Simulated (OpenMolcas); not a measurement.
# Pd⁴⁺ among point charges: CASSCF and CASPT2 levels and susceptibility, part 2 of 2

Aim: the splitting of the states of Pd⁴⁺ in the field of 6 point charges, its lowest levels with spin-orbit coupling and its magnetic susceptibility.

OpenMolcas 26.06; ANO-RCC-VDZP, DKH2, active space 6 electrons in 5 orbitals (4d), orbitals: per spin and parity. Surroundings: 6 point charges of -0.75 e arranged as an octahedron (Oh), 2.02 Å from the ion.

**7. CASPT2: IPEA 0.25, imaginary shift 0.1 (closed shells correlated: 4s 4p)**

a.inp reads:

```
>>> COPY JOB001 $Project.JobIph
&CASPT2
Multistate=5 1 2 3 4 5
NoMult
Frozen=8 6
IPEA=0.25
Imaginary=0.1
MaxIter=60
WThr=0.0 0.3 0.05
PrWF=0.5
NoMix
>>> COPY JOB002 $Project.JobIph
&CASPT2
Multistate=45 1 2 3 4 5 6 7 8 9 10 11 12 13 14 15 16 17 18 19 20 21 22
23 24 25 26 27 28 29 30 31 32 33 34 35 36 37 38 39 40 41 42 43 44 45
NoMult
Frozen=8 6
IPEA=0.25
Imaginary=0.1
MaxIter=60
WThr=0.0 0.3 0.05
PrWF=0.5
NoMix
>>> COPY JOB003 $Project.JobIph
&CASPT2
Multistate=50 1 2 3 4 5 6 7 8 9 10 11 12 13 14 15 16 17 18 19 20 21 22
23 24 25 26 27 28 29 30 31 32 33 34 35 36 37 38 39 40 41 42 43 44 45 46
47 48 49 50
NoMult
Frozen=8 6
IPEA=0.25
Imaginary=0.1
MaxIter=60
WThr=0.0 0.3 0.05
PrWF=0.5
NoMix
```

The log of the run:

```text
Orbital specifications:
      -----------------------

      Symmetry species                           1   2
                                                ag  au
      Frozen orbitals                            8   6
      Inactive orbitals                          1   3
      Active orbitals                            5   0
      Secondary orbitals                         7  13
      Deleted orbitals                           0   0
      Number of basis functions                 21  22
Type of calculation                        SS-CASPT2
      Fock operator                              state-specific
      IPEA shift                                 0.25
      Real shift                                 0.00
      Imaginary shift                            0.10
      The input orbitals will be transformed to quasi-canonical
Reference energy:       -5042.8846146723
      E2 (Non-variational):      -0.2499076187
      Shift correction:          -0.0000960046
      E2 (Variational):          -0.2500036233
      Total energy:           -5043.1346182956
      Residual norm:              0.0000000496
      Reference weight:           0.95503
      Contributions to the CASPT2 correlation energy
      Active & Virtual Only:         -0.0790694417
      One Inactive Excited:          -0.1177779188
      Two Inactive Excited:          -0.0530602582
Reference energy:       -5042.8846146723
      E2 (Non-variational):      -0.2499053326
      Shift correction:          -0.0000959769
      E2 (Variational):          -0.2500013095
      Total energy:           -5043.1346159818
      Residual norm:              0.0000000495
      Reference weight:           0.95503
      Contributions to the CASPT2 correlation energy
      Active & Virtual Only:         -0.0790676448
      One Inactive Excited:          -0.1177774269
      Two Inactive Excited:          -0.0530602609
::    CASPT2 Root  1     Total energy:  -5043.13461830
::    CASPT2 Root  2     Total energy:  -5043.13461598
::    CASPT2 Root  3     Total energy:  -5043.13461401
::    CASPT2 Root  4     Total energy:  -5043.12355616
::    CASPT2 Root  5     Total energy:  -5043.12356074
Orbital specifications:
      -----------------------

      Symmetry species                           1   2
                                                ag  au
      Frozen orbitals                            8   6
      Inactive orbitals                          1   3
      Active orbitals                            5   0
      Secondary orbitals                         7  13
      Deleted orbitals                           0   0
      Number of basis functions                 21  22
Type of calculation                        SS-CASPT2
      Fock operator                              state-specific
      IPEA shift                                 0.25
      Real shift                                 0.00
      Imaginary shift                            0.10
      The input orbitals will be transformed to quasi-canonical
Reference energy:       -5042.7920553721
      E2 (Non-variational):      -0.2531530170
      Shift correction:          -0.0000954688
      E2 (Variational):          -0.2532484858
      Total energy:           -5043.0453038580
      Residual norm:              0.0000006630
      Reference weight:           0.95472
      Contributions to the CASPT2 correlation energy
      Active & Virtual Only:         -0.0767072747
      One Inactive Excited:          -0.1259747639
      Two Inactive Excited:          -0.0504709785
Reference energy:       -5042.7920553721
      E2 (Non-variational):      -0.2530643811
      Shift correction:          -0.0000953638
      E2 (Variational):          -0.2531597449
      Total energy:           -5043.0452151171
      Residual norm:              0.0000006647
      Reference weight:           0.95475
      Contributions to the CASPT2 correlation energy
      Active & Virtual Only:         -0.0766900934
      One Inactive Excited:          -0.1259100916
      Two Inactive Excited:          -0.0504641961
::    CASPT2 Root  1     Total energy:  -5043.04530386
::    CASPT2 Root  2     Total energy:  -5043.04521512
::    CASPT2 Root  3     Total energy:  -5043.04555357
::    CASPT2 Root  4     Total energy:  -5043.04181300
::    CASPT2 Root  5     Total energy:  -5043.04170055
::    CASPT2 Root  6     Total energy:  -5043.04168870
::    CASPT2 Root  7     Total energy:  -5043.03919955
::    CASPT2 Root  8     Total energy:  -5043.03957184
::    CASPT2 Root  9     Total energy:  -5043.03959964
::    CASPT2 Root 10     Total energy:  -5043.03539015
::    CASPT2 Root 11     Total energy:  -5043.03500177
::    CASPT2 Root 12     Total energy:  -5043.03697375
::    CASPT2 Root 13     Total energy:  -5043.03703858
::    CASPT2 Root 14     Total energy:  -5043.03704037
::    CASPT2 Root 15     Total energy:  -5043.03019106
::    CASPT2 Root 16     Total energy:  -5043.03019321
::    CASPT2 Root 17     Total energy:  -5043.03018811
::    CASPT2 Root 18     Total energy:  -5043.02661163
::    CASPT2 Root 19     Total energy:  -5043.02668502
::    CASPT2 Root 20     Total energy:  -5043.02638527
::    CASPT2 Root 21     Total energy:  -5043.02707184
::    CASPT2 Root 22     Total energy:  -5043.02343398
::    CASPT2 Root 23     Total energy:  -5043.02339353
::    CASPT2 Root 24     Total energy:  -5043.02347546
::    CASPT2 Root 25     Total energy:  -5043.01722481
::    CASPT2 Root 26     Total energy:  -5043.01706942
::    CASPT2 Root 27     Total energy:  -5043.01232308
::    CASPT2 Root 28     Total energy:  -5043.01089896
::    CASPT2 Root 29     Total energy:  -5043.01089350
::    CASPT2 Root 30     Total energy:  -5043.01089890
Orbital specifications:
      -----------------------

      Symmetry species                           1   2
                                                ag  au
      Frozen orbitals                            8   6
      Inactive orbitals                          1   3
      Active orbitals                            5   0
      Secondary orbitals                         7  13
      Deleted orbitals                           0   0
      Number of basis functions                 21  22
Type of calculation                        SS-CASPT2
      Fock operator                              state-specific
      IPEA shift                                 0.25
      Real shift                                 0.00
      Imaginary shift                            0.10
      The input orbitals will be transformed to quasi-canonical
Reference energy:       -5042.7516836356
      E2 (Non-variational):      -0.2504550682
      Shift correction:          -0.0000903108
      E2 (Variational):          -0.2505453790
      Total energy:           -5043.0022290147
      Residual norm:              0.0000003107
      Reference weight:           0.95610
      Contributions to the CASPT2 correlation energy
      Active & Virtual Only:         -0.0751628745
      One Inactive Excited:          -0.1245121201
      Two Inactive Excited:          -0.0507800736
Reference energy:       -5042.7460907590
      E2 (Non-variational):      -0.2548154666
      Shift correction:          -0.0000966741
      E2 (Variational):          -0.2549121407
      Total energy:           -5043.0010028996
      Residual norm:              0.0000004600
      Reference weight:           0.95431
      Contributions to the CASPT2 correlation energy
      Active & Virtual Only:         -0.0753008638
      One Inactive Excited:          -0.1305108966
      Two Inactive Excited:          -0.0490037061
::    CASPT2 Root  1     Total energy:  -5043.00222901
::    CASPT2 Root  2     Total energy:  -5043.00100290
::    CASPT2 Root  3     Total energy:  -5043.00028584
::    CASPT2 Root  4     Total energy:  -5043.00000387
::    CASPT2 Root  5     Total energy:  -5042.99589405
::    CASPT2 Root  6     Total energy:  -5042.99569246
::    CASPT2 Root  7     Total energy:  -5042.99569980
::    CASPT2 Root  8     Total energy:  -5042.99030837
::    CASPT2 Root  9     Total energy:  -5042.99029428
::    CASPT2 Root 10     Total energy:  -5042.98800117
::    CASPT2 Root 11     Total energy:  -5042.98711490
::    CASPT2 Root 12     Total energy:  -5042.98712648
::    CASPT2 Root 13     Total energy:  -5042.98700678
::    CASPT2 Root 14     Total energy:  -5042.99014132
::    CASPT2 Root 15     Total energy:  -5042.98724211
::    CASPT2 Root 16     Total energy:  -5042.98737086
::    CASPT2 Root 17     Total energy:  -5042.98762899
::    CASPT2 Root 18     Total energy:  -5042.98246689
::    CASPT2 Root 19     Total energy:  -5042.98215694
::    CASPT2 Root 20     Total energy:  -5042.97762426
::    CASPT2 Root 21     Total energy:  -5042.97749475
::    CASPT2 Root 22     Total energy:  -5042.97775355
::    CASPT2 Root 23     Total energy:  -5042.96533271
::    CASPT2 Root 24     Total energy:  -5042.97047592
::    CASPT2 Root 25     Total energy:  -5042.97051384
::    CASPT2 Root 26     Total energy:  -5042.97054891
::    CASPT2 Root 27     Total energy:  -5042.95908126
::    CASPT2 Root 28     Total energy:  -5042.95906581
::    CASPT2 Root 29     Total energy:  -5042.93827091
::    CASPT2 Root 30     Total energy:  -5042.93592804
```

Time for this run: 6.6 s (1 thread of Arm Neoverse V1, shared host).

SS-CASPT2: lowest energy less the reference's lowest, -0.2500 hartree; reference weights 0.945 to 0.956.

States without spin-orbit coupling:

```
state  degeneracy  E (cm-1)  free-ion L (%)
  5T2           3         0         D (100)
   5E           2      2427         D (100)
  3T1           3     19590          H (85)
  3T2           3     20385          H (93)
  3T1           3     20885          H (75)
  3T1           3     21420          P (69)
   3E           2     21820          H (97)
  3T2           3     22919          F (60)
  3A2           1     23603         F (100)
  3T1           3     23715          F (56)
  3T2           3     24402          G (65)
   3E           2     25781          G (96)
  3A1           1     26840         G (100)
  3T1           3     27153          G (75)
  1A1           1     29056          I (64)
  1T1           3     29450          I (79)
  1T2           3     30475          I (98)
  3T2           3     31032          D (99)
   1E           2     31673          I (57)
  1A1           1     31709          G (58)
  1A2           1     32178         I (100)
  1T1           3     32307          G (79)
   3E           2     32324          D (99)
  1T2           3     32380          I (92)
```

With spin-orbit coupling:

```tsv
E (cm-1)	Degeneracy	Label	2S+1
0	3	T2	5
370	2	E	5
510	3	T1	5
790	1	A1	5
2110	3	T1	5
2470	3	T2	5
4290	1	A2	5
4570	3	T2	5
4760	2	E	5
5200	3	T1	5
5500	1	A1	5
19720	1	A1	3
19840	2	E	3
20130	3	T2	3
20350	3	T1	3
21050	2	E	3
21260	2	E	3
21270	3	T2	3
21290	1	A2	3
21310	3	T1	3
21650	3	T2	3
21990	3	T2	3
22080	3	T1	3
22180	1	A1	3
```

Powder χT (cm³ K/mol): 3.59 at 2 K, 3.61 at 5 K, 3.64 at 10 K, 3.70 at 20 K, 3.89 at 50 K, 4.19 at 100 K, 4.46 at 150 K, 4.67 at 200 K, 4.83 at 250 K, 4.94 at 300 K.

**8. The methods side by side**

A. CASSCF
B. SS-CASPT2, IPEA 0.25, imaginary shift 0.1 (closed shells correlated: 4s 4p)

```
method  ground state  first state of that spin (cm-1)  first gap with spin-orbit (cm-1)  χT at 300 K
     A           5T2                          5E 2309                             362.6         4.98
     B           5T2                          5E 2427                             374.9         4.94
```

**9. What came out**

The summary covers parts 1 to 2.

| quantity | value |
| --- | --- |
| method | SS-CASPT2, IPEA 0.25, imaginary shift 0.1 (closed shells correlated: 4s 4p) |
| spin-free ground state | 5T2, 3-fold in its orbital part |
| first state of the same spin within the active space | 5E at 2430 cm⁻¹ |
| lowest level | 3-fold T2 |
| next level | 374.9 cm⁻¹ |
| χT at 300 K | 4.94 cm³ K/mol |
| effective moment at 300 K | 6.28 μB |

Cost by method:

```
                                              method  time of its own steps  time with the reference
                                           A. CASSCF                   24 s                     24 s
B. SS-CASPT2, IPEA 0.25, imaginary shift 0.1, +4s 4p                  6.6 s                     30 s
```

Times are of one thread on a shared host.

In words: The spin-free ground state (5T2) comes to 100 % from free-ion D terms and keeps the highest spin of the shell. χT at 300 K is 4.94, against 3.01 cm³ K/mol for the spin alone, so orbital moment adds to it. An active space of the d shell alone favours high spin; real ions in strong fields can be low spin. CASPT2 does not keep the components of a term degenerate, and the means are used. The field of point charges can differ much from that of real complexes. With metal d orbitals alone active, the gaps between spin states are rough; where two lie within a few thousand cm-1, their order is open. This is an electrostatic model: the charges have no orbitals.
